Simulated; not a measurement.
# C₂H₇ClSSi: a spread of methods and bases

Aim: run C₂H₇ClSSi under a spread of inputs, and see what each costs and gives.

Method: the settings change from run to run; program: unnamed code, Gaussian basis.

## 1. The molecule

The structure was relaxed beforehand with PBE0-D4 in a triple-zeta def2 set.

SMILES `CS[SiH](C)Cl`, 12 atoms, charge 0, spin multiplicity 1.

Atoms are counted from 1 here; the program's logs count them from 0.

Bond lengths: C1–S2 1.816 Å, C1–H6 1.090 Å, C1–H7 1.089 Å, C1–H8 1.089 Å, S2–Si3 2.114 Å, Si3–C4 1.853 Å, Si3–Cl5 2.069 Å, Si3–H9 1.484 Å, C4–H10 1.092 Å, C4–H11 1.092 Å, C4–H12 1.093 Å. Angles: S2–C1–H6 111.0°, S2–C1–H7 110.6°, S2–C1–H8 106.7°, H6–C1–H7 110.1°, H6–C1–H8 109.1°, H7–C1–H8 109.2°, C1–S2–Si3 99.7°, S2–Si3–C4 108.6°, S2–Si3–Cl5 110.8°, S2–Si3–H9 109.9°, C4–Si3–Cl5 109.6°, C4–Si3–H9 113.2°, Cl5–Si3–H9 104.6°, Si3–C4–H10 110.1°, Si3–C4–H11 110.5°, Si3–C4–H12 110.3°, H10–C4–H11 108.5°, H10–C4–H12 108.7° and more.

## 2. r2SCAN50/pcseg-2

This run has the search for lower states set to light.

Contents of in.yaml:

```yaml
crystal:
  periodic: [false, false, false]
  atoms:
    - {symbol: C, position_ang: [-0.755630, 2.244692, -0.284909]}
    - {symbol: S, position_ang: [0.495893, 1.058615, -0.854795]}
    - {symbol: Si, position_ang: [-0.076083, -0.632321, 0.277562]}
    - {symbol: C, position_ang: [1.043073, -2.043231, -0.160294]}
    - {symbol: Cl, position_ang: [0.059876, -0.241184, 2.304424]}
    - {symbol: H, position_ang: [-1.761704, 1.883474, -0.497125]}
    - {symbol: H, position_ang: [-0.644070, 2.437285, 0.781339]}
    - {symbol: H, position_ang: [-0.586096, 3.168934, -0.835882]}
    - {symbol: H, position_ang: [-1.511307, -0.932400, 0.049560]}
    - {symbol: H, position_ang: [0.779349, -2.927100, 0.424338]}
    - {symbol: H, position_ang: [2.082841, -1.786493, 0.051354]}
    - {symbol: H, position_ang: [0.950761, -2.285673, -1.221572]}
basis:
  gaussian: {orbitals: pcseg-2}
hamiltonian: {xc: {name: r2SCAN50}}
scf: {lower_state_search: light}
```

The run is started by

```
> dft run in.yaml --threads 4 --pin off --events-out ev --progress --plain --max-ram 10444MiB
```

Log:

```text
Functional definition: r2SCAN50
  name "r2SCAN50"
  cite "Bursch, Neugebauer, Ehlert & Grimme, J. Chem. Phys. 156, 134105 (2022) doi:10.1063/5.0086040"
  cite "Furness, Kaplan, Ning, Perdew & Sun, J. Phys. Chem. Lett. 11, 8208 (2020) doi:10.1021/acs.jpclett.0c02405"
  cite "Furness, Kaplan, Ning, Perdew & Sun, J. Phys. Chem. Lett. 11, 9248 (2020) doi:10.1021/acs.jpclett.0c03077"
  parent r2scan
  parameter a = 0.5
  parameter k0 = 0.174
  parameter k1 = 0.065
  parameter a1 = 4.9479
  exchange = (1 - a)*r2scan_x(k0 = k0, k1 = k1, a1 = a1) + a*exact_x
  correlation = r2scan_c
1675 factors; their error is unknown
mean field evaluation 1: about -33418.8614 eV, gradient 4.7e1 eV
mean field evaluation 2: about -33420.7443 eV, gradient 3.6e1 eV
mean field evaluation 4: about -33423.8666 eV, gradient 1.1e0 eV
mean field evaluation 8: about -33424.2308 eV, gradient 4.8e-1 eV
mean field evaluation 16: about -33424.2310 eV, gradient 3.9e-5 eV
mean field -33424.23100793 eV, -1228.3178337840 hartree, gradient 3.9e-5 eV, S^2 0.000000; 0 other end points of the search recorded, 0 dependent functions left out
reference -33424.23101764 eV, -1228.3178341406 hartree; 33, 33 occupied and 227, 227 virtual orbitals, 1675 factors
Total energy: -33424.23101764 eV, -1228.3178341406 hartree
```

Wall time 6 s (4 threads of Arm Neoverse V1, shared host); peak memory 0.61 GiB.

## 3. B3LYP/ANO-RCC-VTZP

Options: charge +1, multiplicity 2.

Edit in.yaml of step 2 so:

```diff
@@ -16,4 +16,5 @@
 basis:
-  gaussian: {orbitals: pcseg-2}
-hamiltonian: {xc: {name: r2SCAN50}}
-scf: {lower_state_search: light}
+  gaussian: {orbitals: ANO-RCC-VTZP}
+total_charge: 1
+magnetization: {spin_polarized: true, initial_magnetization: 1}
+hamiltonian: {xc: {name: B3LYP}}
```

The command is unchanged.

Log:

```text
Functional definition: B3LYP
  name "B3LYP"
  cite "Stephens, Devlin, Chabalowski & Frisch, J. Phys. Chem. 98, 11623 (1994) doi:10.1021/j100096a001"
  cite "Becke, Phys. Rev. A 38, 3098 (1988) doi:10.1103/PhysRevA.38.3098"
  cite "Lee, Yang & Parr, Phys. Rev. B 37, 785 (1988) doi:10.1103/PhysRevB.37.785"
  cite "Vosko, Wilk & Nusair, Can. J. Phys. 58, 1200 (1980) doi:10.1139/p80-159"
  parameter a0 = 0.2
  parameter ax = 0.72
  parameter ac = 0.81
  exchange = (1 - a0 - ax)*slater_x + ax*b88_x + a0*exact_x
  correlation = (1 - ac)*vwn_rpa_c + ac*lyp_c
1878 factors; their error is unknown
mean field evaluation 1: about -33491.6575 eV, gradient 5.9e1 eV
mean field evaluation 2: about -33472.6526 eV, gradient 7.4e1 eV
mean field evaluation 4: about -33506.8575 eV, gradient 5.2e0 eV
mean field evaluation 8: about -33507.0047 eV, gradient 2.0e-1 eV
mean field evaluation 16: about -33507.1409 eV, gradient 1.4e-3 eV
mean field evaluation 32: about -33506.0368 eV, gradient 8.9e0 eV
mean field -33507.14094171 eV, -1231.3647176521 hartree, gradient 2.2e-5 eV, S^2 0.754459; 5 other end points of the search recorded, 0 dependent functions left out
reference -33507.14126100 eV, -1231.3647293857 hartree; 33, 32 occupied and 227, 228 virtual orbitals, 1878 factors
Total energy: -33507.14126100 eV, -1231.3647293857 hartree
Relativity: scalar
```

Run time: 29 s. Hardware: 4 threads of Arm Neoverse V1, shared host; peak memory 1.4 GiB.

⟨S²⟩ 0.754.

## 4. PBE0/cc-pVTZ

Options: multiplicity 3, restricted open-shell orbitals, a grid of angular degree 11.

Edit in.yaml of step 3 so:

```diff
@@ -16,5 +16,5 @@
 basis:
-  gaussian: {orbitals: ANO-RCC-VTZP}
-total_charge: 1
-magnetization: {spin_polarized: true, initial_magnetization: 1}
-hamiltonian: {xc: {name: B3LYP}}
+  gaussian: {orbitals: cc-pVTZ, final_grid: {core_spheres: 5, valence_spheres: 4, degree: 11}}
+magnetization: {spin_polarized: false, initial_magnetization: 2}
+hamiltonian: {xc: {name: PBE0}}
+output: {forces: true}
```

Same command.

Log:

```text
Functional definition: PBE0
  name "PBE0"
  cite "Adamo & Barone, J. Chem. Phys. 110, 6158 (1999) doi:10.1063/1.478522"
  cite "Perdew, Burke & Ernzerhof, Phys. Rev. Lett. 77, 3865 (1996) doi:10.1103/PhysRevLett.77.3865"
  parent pbe
  parameter a = 0.25
  parameter kappa = 0.804
  parameter beta = 0.06672455060314922
  exchange = (1 - a)*pbe_x(kappa = kappa, mu = beta*pi^2/3) + a*exact_x
  correlation = pbe_c(beta = beta)
1633 factors; their error is unknown
mean field evaluation 1: about -33399.6115 eV, gradient 6.4e1 eV
mean field evaluation 2: about -33384.6208 eV, gradient 8.4e1 eV
mean field evaluation 4: about -33409.0621 eV, gradient 9.2e0 eV
mean field evaluation 8: about -33409.3586 eV, gradient 1.1e0 eV
mean field evaluation 16: about -33409.4710 eV, gradient 2.2e-3 eV
mean field evaluation 32: about -33409.3565 eV, gradient 1.8e0 eV
mean field -33409.47102928 eV, -1227.7754145732 hartree, gradient 4.7e-5 eV, S^2 2.000000; 6 other end points of the search recorded, 0 dependent functions left out
the calculation of the forces begins
reference -33409.47105352 eV, -1227.7754154642 hartree; 34, 32 occupied and 226, 228 virtual orbitals, 1633 factors
Total energy: -33409.47105352 eV, -1227.7754154642 hartree
Atom 0 at    -0.755630     2.244692    -0.284909 Å, force    -1.087817     1.868307     0.562602 eV/Å
Atom 1 at     0.495893     1.058615    -0.854795 Å, force     1.882274    -0.437825    -1.794170 eV/Å
Atom 2 at    -0.076083    -0.632321     0.277562 Å, force    -0.559277    -0.855998     0.428179 eV/Å
Atom 3 at     1.043073    -2.043231    -0.160294 Å, force    -0.076247     0.047606    -0.022953 eV/Å
Atom 4 at     0.059876    -0.241184     2.304424 Å, force     0.208070    -0.035345     0.720607 eV/Å
Atom 5 at    -1.761704     1.883474    -0.497125 Å, force    -0.208877    -0.309507     0.079041 eV/Å
Atom 6 at    -0.644070     2.437285     0.781339 Å, force    -0.101094    -0.113666     0.296447 eV/Å
Atom 7 at    -0.586096     3.168934    -0.835882 Å, force     0.000639     0.228798    -0.103710 eV/Å
Atom 8 at    -1.511307    -0.932400     0.049560 Å, force    -0.176760    -0.304397    -0.332234 eV/Å
Atom 9 at     0.779349    -2.927100     0.424338 Å, force    -0.057331    -0.097568     0.132208 eV/Å
Atom 10 at     2.082841    -1.786493     0.051354 Å, force     0.126642     0.003144    -0.057841 eV/Å
Atom 11 at     0.950761    -2.285673    -1.221572 Å, force     0.049779     0.006450     0.091823 eV/Å
Dipole moment:    -0.017858    -0.017364    -0.288641 e Å
```

It took 15 s on 4 threads of Arm Neoverse V1, shared host; peak memory 1.2 GiB.

Largest force 2.637 eV/Å, dipole 1.39 D.

## 5. revPBE/def2-SVPD

Options: a point charge of 2.00 e beside it, relativity set to none, high accuracy.

Edit in.yaml of step 4 so:

```diff
@@ -16,5 +16,5 @@
 basis:
-  gaussian: {orbitals: cc-pVTZ, final_grid: {core_spheres: 5, valence_spheres: 4, degree: 11}}
-magnetization: {spin_polarized: false, initial_magnetization: 2}
-hamiltonian: {xc: {name: PBE0}}
+  gaussian: {orbitals: def2-SVPD, point_charges: [{charge: 2.00, position_ang: [6.741, 0.991, -0.285]}]}
+hamiltonian: {xc: {name: revPBE}, pseudopotentials: {relativity: none}}
+accuracy: high
 output: {forces: true}
```

Same command.

Log:

```text
Functional definition: revPBE
  name "revPBE"
  cite "Zhang & Yang, Phys. Rev. Lett. 80, 890 (1998) doi:10.1103/PhysRevLett.80.890"
  cite "Perdew, Burke & Ernzerhof, Phys. Rev. Lett. 77, 3865 (1996) doi:10.1103/PhysRevLett.77.3865"
  parameter kappa = 1.245
  parameter beta = 0.06672455060314922
  exchange = pbe_x(kappa = kappa, mu = beta*pi^2/3)
  correlation = pbe_c(beta = beta)
3416 factors; integrals over basis functions are off by at most 3.8e-9 eV
mean field evaluation 1: about -33398.9465 eV, gradient 6.4e1 eV
mean field evaluation 2: about -33386.5903 eV, gradient 8.8e1 eV
mean field evaluation 4: about -33409.0598 eV, gradient 4.2e0 eV
mean field evaluation 8: about -33409.1058 eV, gradient 1.1e-1 eV
mean field evaluation 16: about -33409.1059 eV, gradient 2.0e-5 eV
mean field -33409.10586609 eV, -1227.7619950736 hartree, gradient 4.9e-8 eV, S^2 0.000000; 0 other end points of the search recorded, 0 dependent functions left out
the calculation of the forces begins
reference -33409.10587277 eV, -1227.7619953188 hartree; 33, 33 occupied and 141, 141 virtual orbitals, 3416 factors
Total energy: -33409.10587277 eV, -1227.7619953188 hartree
Atom 0 at    -0.755630     2.244692    -0.284909 Å, force     0.008686     0.173682     0.016457 eV/Å
Atom 1 at     0.495893     1.058615    -0.854795 Å, force     0.738483     0.197581    -0.603490 eV/Å
Atom 2 at    -0.076083    -0.632321     0.277562 Å, force    -0.529621    -0.422147    -0.086322 eV/Å
Atom 3 at     1.043073    -2.043231    -0.160294 Å, force     0.008854     0.016610    -0.073561 eV/Å
Atom 4 at     0.059876    -0.241184     2.304424 Å, force     0.158926     0.165138     0.809127 eV/Å
Atom 5 at    -1.761704     1.883474    -0.497125 Å, force    -0.487398    -0.173579    -0.128130 eV/Å
Atom 6 at    -0.644070     2.437285     0.781339 Å, force     0.017442     0.125773     0.524510 eV/Å
Atom 7 at    -0.586096     3.168934    -0.835882 Å, force     0.030876     0.457129    -0.266070 eV/Å
Atom 8 at    -1.511307    -0.932400     0.049560 Å, force    -0.225861    -0.035331    -0.084510 eV/Å
Atom 9 at     0.779349    -2.927100     0.424338 Å, force    -0.101747    -0.421530     0.262903 eV/Å
Atom 10 at     2.082841    -1.786493     0.051354 Å, force     0.571921     0.060603     0.127440 eV/Å
Atom 11 at     0.950761    -2.285673    -1.221572 Å, force    -0.052587    -0.156890    -0.508388 eV/Å
Dipole moment:    -0.611101    -0.088608    -0.133909 e Å
```

Run time: 10 s. Hardware: 4 threads of Arm Neoverse V1, shared host; peak memory 0.8 GiB.

Largest force 0.974 eV/Å, dipole 3.03 D.

## 6. SPW92/STO-3G

Options: charge +1, multiplicity 2, restricted open-shell orbitals, atoms shaken by 0.03 Å, finite nuclei.

Contents of in.yaml:

```yaml
crystal:
  periodic: [false, false, false]
  atoms:
    - {symbol: C, position_ang: [-0.726691, 2.219584, -0.281368]}
    - {symbol: S, position_ang: [0.513746, 1.059547, -0.830353]}
    - {symbol: Si, position_ang: [-0.112457, -0.612705, 0.300770]}
    - {symbol: C, position_ang: [1.005942, -2.023221, -0.167846]}
    - {symbol: Cl, position_ang: [0.068919, -0.237999, 2.305097]}
    - {symbol: H, position_ang: [-1.783134, 1.904941, -0.522231]}
    - {symbol: H, position_ang: [-0.652030, 2.507054, 0.806932]}
    - {symbol: H, position_ang: [-0.549961, 3.168183, -0.832366]}
    - {symbol: H, position_ang: [-1.515104, -0.925052, 0.090809]}
    - {symbol: H, position_ang: [0.770301, -2.919588, 0.432073]}
    - {symbol: H, position_ang: [2.097948, -1.797447, 0.039884]}
    - {symbol: H, position_ang: [0.914250, -2.310713, -1.247664]}
basis:
  gaussian: {orbitals: STO-3G, nuclear_model: gaussian}
total_charge: 1
magnetization: {spin_polarized: false, initial_magnetization: 1}
hamiltonian: {xc: {name: SPW92}}
```

The command is unchanged.

Log:

```text
Functional definition: SPW92
  name "SPW92"
  cite "Dirac, Proc. Camb. Phil. Soc. 26, 376 (1930) doi:10.1017/S0305004100016108"
  cite "Slater, Phys. Rev. 81, 385 (1951) doi:10.1103/PhysRev.81.385"
  cite "Perdew & Wang, Phys. Rev. B 45, 13244 (1992) doi:10.1103/PhysRevB.45.13244"
  exchange = slater_x
  correlation = pw_c
530 factors; integrals over basis functions are off by at most 2.9e-5 eV
mean field evaluation 1: about -32909.0858 eV, gradient 3.0e1 eV
mean field evaluation 2: about -32908.9933 eV, gradient 3.0e1 eV
mean field evaluation 4: about -32911.7883 eV, gradient 1.4e1 eV
mean field evaluation 8: about -32907.3285 eV, gradient 2.2e1 eV
mean field evaluation 16: about -32912.8125 eV, gradient 5.4e-1 eV
mean field evaluation 32: about -32908.9807 eV, gradient 1.8e1 eV
mean field evaluation 64: about -32912.7941 eV, gradient 3.0e-1 eV
mean field evaluation 96: about -32906.4801 eV, gradient 2.4e1 eV
mean field -32912.81528842 eV, -1209.5236527418 hartree, gradient 8.1e-6 eV, S^2 0.750000; 7 other end points of the search recorded, 0 dependent functions left out
reference -32912.81531453 eV, -1209.5236537015 hartree; 33, 32 occupied and 11, 12 virtual orbitals, 530 factors
Total energy: -32912.81531453 eV, -1209.5236537015 hartree
```

Run time: 1.9 s. Hardware: 4 threads of Arm Neoverse V1, shared host.

## 7. B3LYP/aug-cc-pVTZ

This run has charge +1, multiplicity 2, atoms shaken by 0.03 Å, a point charge of 1.00 e beside it, D3(BJ) dispersion.

Contents of in.yaml:

```yaml
crystal:
  periodic: [false, false, false]
  atoms:
    - {symbol: C, position_ang: [-0.740229, 2.252202, -0.268867]}
    - {symbol: S, position_ang: [0.512169, 1.041177, -0.850447]}
    - {symbol: Si, position_ang: [-0.096005, -0.682217, 0.249616]}
    - {symbol: C, position_ang: [1.013403, -2.027488, -0.189154]}
    - {symbol: Cl, position_ang: [0.081030, -0.256341, 2.287394]}
    - {symbol: H, position_ang: [-1.742259, 1.857559, -0.573741]}
    - {symbol: H, position_ang: [-0.647194, 2.422623, 0.750654]}
    - {symbol: H, position_ang: [-0.621556, 3.252263, -0.876539]}
    - {symbol: H, position_ang: [-1.441066, -0.960780, 0.073215]}
    - {symbol: H, position_ang: [0.801115, -2.883794, 0.409496]}
    - {symbol: H, position_ang: [2.110480, -1.782428, 0.104534]}
    - {symbol: H, position_ang: [0.960063, -2.261471, -1.254381]}
basis:
  gaussian: {orbitals: aug-cc-pVTZ, point_charges: [{charge: 1.00, position_ang: [5.014, 0.462, 0.937]}]}
total_charge: 1
magnetization: {spin_polarized: true, initial_magnetization: 1}
hamiltonian: {xc: {name: B3LYP}, dispersion: d3bj}
output: {forces: true}
```

Launched as before.

Log:

```text
Functional definition: B3LYP
  name "B3LYP"
  cite "Stephens, Devlin, Chabalowski & Frisch, J. Phys. Chem. 98, 11623 (1994) doi:10.1021/j100096a001"
  cite "Becke, Phys. Rev. A 38, 3098 (1988) doi:10.1103/PhysRevA.38.3098"
  cite "Lee, Yang & Parr, Phys. Rev. B 37, 785 (1988) doi:10.1103/PhysRevB.37.785"
  cite "Vosko, Wilk & Nusair, Can. J. Phys. 58, 1200 (1980) doi:10.1139/p80-159"
  parameter a0 = 0.2
  parameter ax = 0.72
  parameter ac = 0.81
  exchange = (1 - a0 - ax)*slater_x + ax*b88_x + a0*exact_x
  correlation = (1 - ac)*vwn_rpa_c + ac*lyp_c
1896 factors; their error is unknown
mean field evaluation 1: about -33401.6446 eV, gradient 6.1e1 eV
mean field evaluation 2: about -33380.6873 eV, gradient 7.7e1 eV
mean field evaluation 4: about -33417.9970 eV, gradient 5.8e0 eV
mean field evaluation 8: about -33418.1738 eV, gradient 2.3e-1 eV
mean field evaluation 16: about -33418.2312 eV, gradient 4.9e-3 eV
mean field evaluation 32: about -33418.1243 eV, gradient 1.8e0 eV
mean field -33418.23119593 eV, -1228.0973447597 hartree, gradient 7.5e-6 eV, S^2 0.754436; 5 other end points of the search recorded, 0 dependent functions left out
the calculation of the forces begins
reference -33418.23151779 eV, -1228.0973565880 hartree; 33, 32 occupied and 370, 371 virtual orbitals, 1896 factors
Total energy: -33418.84117563 eV, -1228.1197611003 hartree
Atom 0 at    -0.740229     2.252202    -0.268867 Å, force    -0.657466     1.594086    -4.075236 eV/Å
Atom 1 at     0.512169     1.041177    -0.850447 Å, force    -0.245013     1.752982    -0.283752 eV/Å
Atom 2 at    -0.096005    -0.682217     0.249616 Å, force     0.598829    -1.193464     2.243969 eV/Å
Atom 3 at     1.013403    -2.027488    -0.189154 Å, force     2.803546     0.503828    -0.177879 eV/Å
Atom 4 at     0.081030    -0.256341     2.287394 Å, force     0.222866     0.368351    -0.570978 eV/Å
Atom 5 at    -1.742259     1.857559    -0.573741 Å, force     0.667676     0.059553     0.547963 eV/Å
Atom 6 at    -0.647194     2.422623     0.750654 Å, force     0.105316     0.101587     1.962039 eV/Å
Atom 7 at    -0.621556     3.252263    -0.876539 Å, force     0.127261    -1.968405     1.228282 eV/Å
Atom 8 at    -1.441066    -0.960780     0.073215 Å, force    -1.987994     0.004740    -0.659275 eV/Å
Atom 9 at     0.801115    -2.883794     0.409496 Å, force    -0.460421    -0.787918     0.291772 eV/Å
Atom 10 at     2.110480    -1.782428     0.104534 Å, force    -1.653938    -0.277274    -0.709110 eV/Å
Atom 11 at     0.960063    -2.261471    -1.254381 Å, force     0.115734    -0.173816     0.087664 eV/Å
Dipole moment:    -0.520637     0.451662    -0.786181 e Å
```

It took 43 s on 4 threads of Arm Neoverse V1, shared host; peak memory 2.4 GiB.

Largest force 4.425 eV/Å, ⟨S²⟩ 0.754.

## 8. PBE/aug-cc-pVDZ

This run has a grid of angular degree 23, D4 dispersion, high accuracy.

Contents of in.yaml:

```yaml
crystal:
  periodic: [false, false, false]
  atoms:
    - {symbol: C, position_ang: [-0.755630, 2.244692, -0.284909]}
    - {symbol: S, position_ang: [0.495893, 1.058615, -0.854795]}
    - {symbol: Si, position_ang: [-0.076083, -0.632321, 0.277562]}
    - {symbol: C, position_ang: [1.043073, -2.043231, -0.160294]}
    - {symbol: Cl, position_ang: [0.059876, -0.241184, 2.304424]}
    - {symbol: H, position_ang: [-1.761704, 1.883474, -0.497125]}
    - {symbol: H, position_ang: [-0.644070, 2.437285, 0.781339]}
    - {symbol: H, position_ang: [-0.586096, 3.168934, -0.835882]}
    - {symbol: H, position_ang: [-1.511307, -0.932400, 0.049560]}
    - {symbol: H, position_ang: [0.779349, -2.927100, 0.424338]}
    - {symbol: H, position_ang: [2.082841, -1.786493, 0.051354]}
    - {symbol: H, position_ang: [0.950761, -2.285673, -1.221572]}
basis:
  gaussian: {orbitals: aug-cc-pVDZ, final_grid: {core_spheres: 8, valence_spheres: 7, degree: 23}}
hamiltonian: {xc: {name: PBE}, dispersion: d4}
accuracy: high
output: {forces: true}
```

The command is unchanged.

Log:

```text
Functional definition: PBE
  name "PBE"
  cite "Perdew, Burke & Ernzerhof, Phys. Rev. Lett. 77, 3865 (1996) doi:10.1103/PhysRevLett.77.3865"
  parent pbe
  parameter kappa = 0.804
  parameter beta = 0.06672455060314922
  exchange = pbe_x(kappa = kappa, mu = beta*pi^2/3)
  correlation = pbe_c(beta = beta)
3819 factors; integrals over basis functions are off by at most 3.8e-9 eV
mean field evaluation 1: about -33393.8118 eV, gradient 8.1e1 eV
mean field evaluation 2: about -33372.1457 eV, gradient 1.1e2 eV
mean field evaluation 4: about -33409.5459 eV, gradient 7.1e0 eV
mean field evaluation 8: about -33409.6836 eV, gradient 4.4e-1 eV
mean field evaluation 16: about -33409.6842 eV, gradient 8.3e-5 eV
mean field -33409.68417170 eV, -1227.7832474128 hartree, gradient 5.8e-8 eV, S^2 0.000000; 0 other end points of the search recorded, 0 dependent functions left out
the calculation of the forces begins
reference -33409.68418239 eV, -1227.7832478057 hartree; 33, 33 occupied and 157, 157 virtual orbitals, 3819 factors
Total energy: -33410.01067104 eV, -1227.7952460420 hartree
Atom 0 at    -0.755630     2.244692    -0.284909 Å, force    -0.045844     0.023879     0.023966 eV/Å
Atom 1 at     0.495893     1.058615    -0.854795 Å, force     0.571523     0.144469    -0.529499 eV/Å
Atom 2 at    -0.076083    -0.632321     0.277562 Å, force    -0.120005    -0.275858    -0.327387 eV/Å
Atom 3 at     1.043073    -2.043231    -0.160294 Å, force     0.003427    -0.002143    -0.006413 eV/Å
Atom 4 at     0.059876    -0.241184     2.304424 Å, force     0.047672     0.166601     0.858676 eV/Å
Atom 5 at    -1.761704     1.883474    -0.497125 Å, force    -0.456803    -0.142576    -0.093761 eV/Å
Atom 6 at    -0.644070     2.437285     0.781339 Å, force     0.039965     0.109212     0.473701 eV/Å
Atom 7 at    -0.586096     3.168934    -0.835882 Å, force     0.056810     0.409633    -0.228687 eV/Å
Atom 8 at    -1.511307    -0.932400     0.049560 Å, force    -0.393333    -0.067052    -0.056185 eV/Å
Atom 9 at     0.779349    -2.927100     0.424338 Å, force    -0.100001    -0.359014     0.235009 eV/Å
Atom 10 at     2.082841    -1.786493     0.051354 Å, force     0.431770     0.094739     0.084500 eV/Å
Atom 11 at     0.950761    -2.285673    -1.221572 Å, force    -0.035181    -0.101890    -0.433921 eV/Å
Dipole moment:    -0.128398    -0.040836    -0.194439 e Å
```

Run time: 9 s. Hardware: 4 threads of Arm Neoverse V1, shared host; peak memory 0.98 GiB.

Largest force 0.876 eV/Å, dipole 1.14 D.

(Part 1 of 2 ends here.)
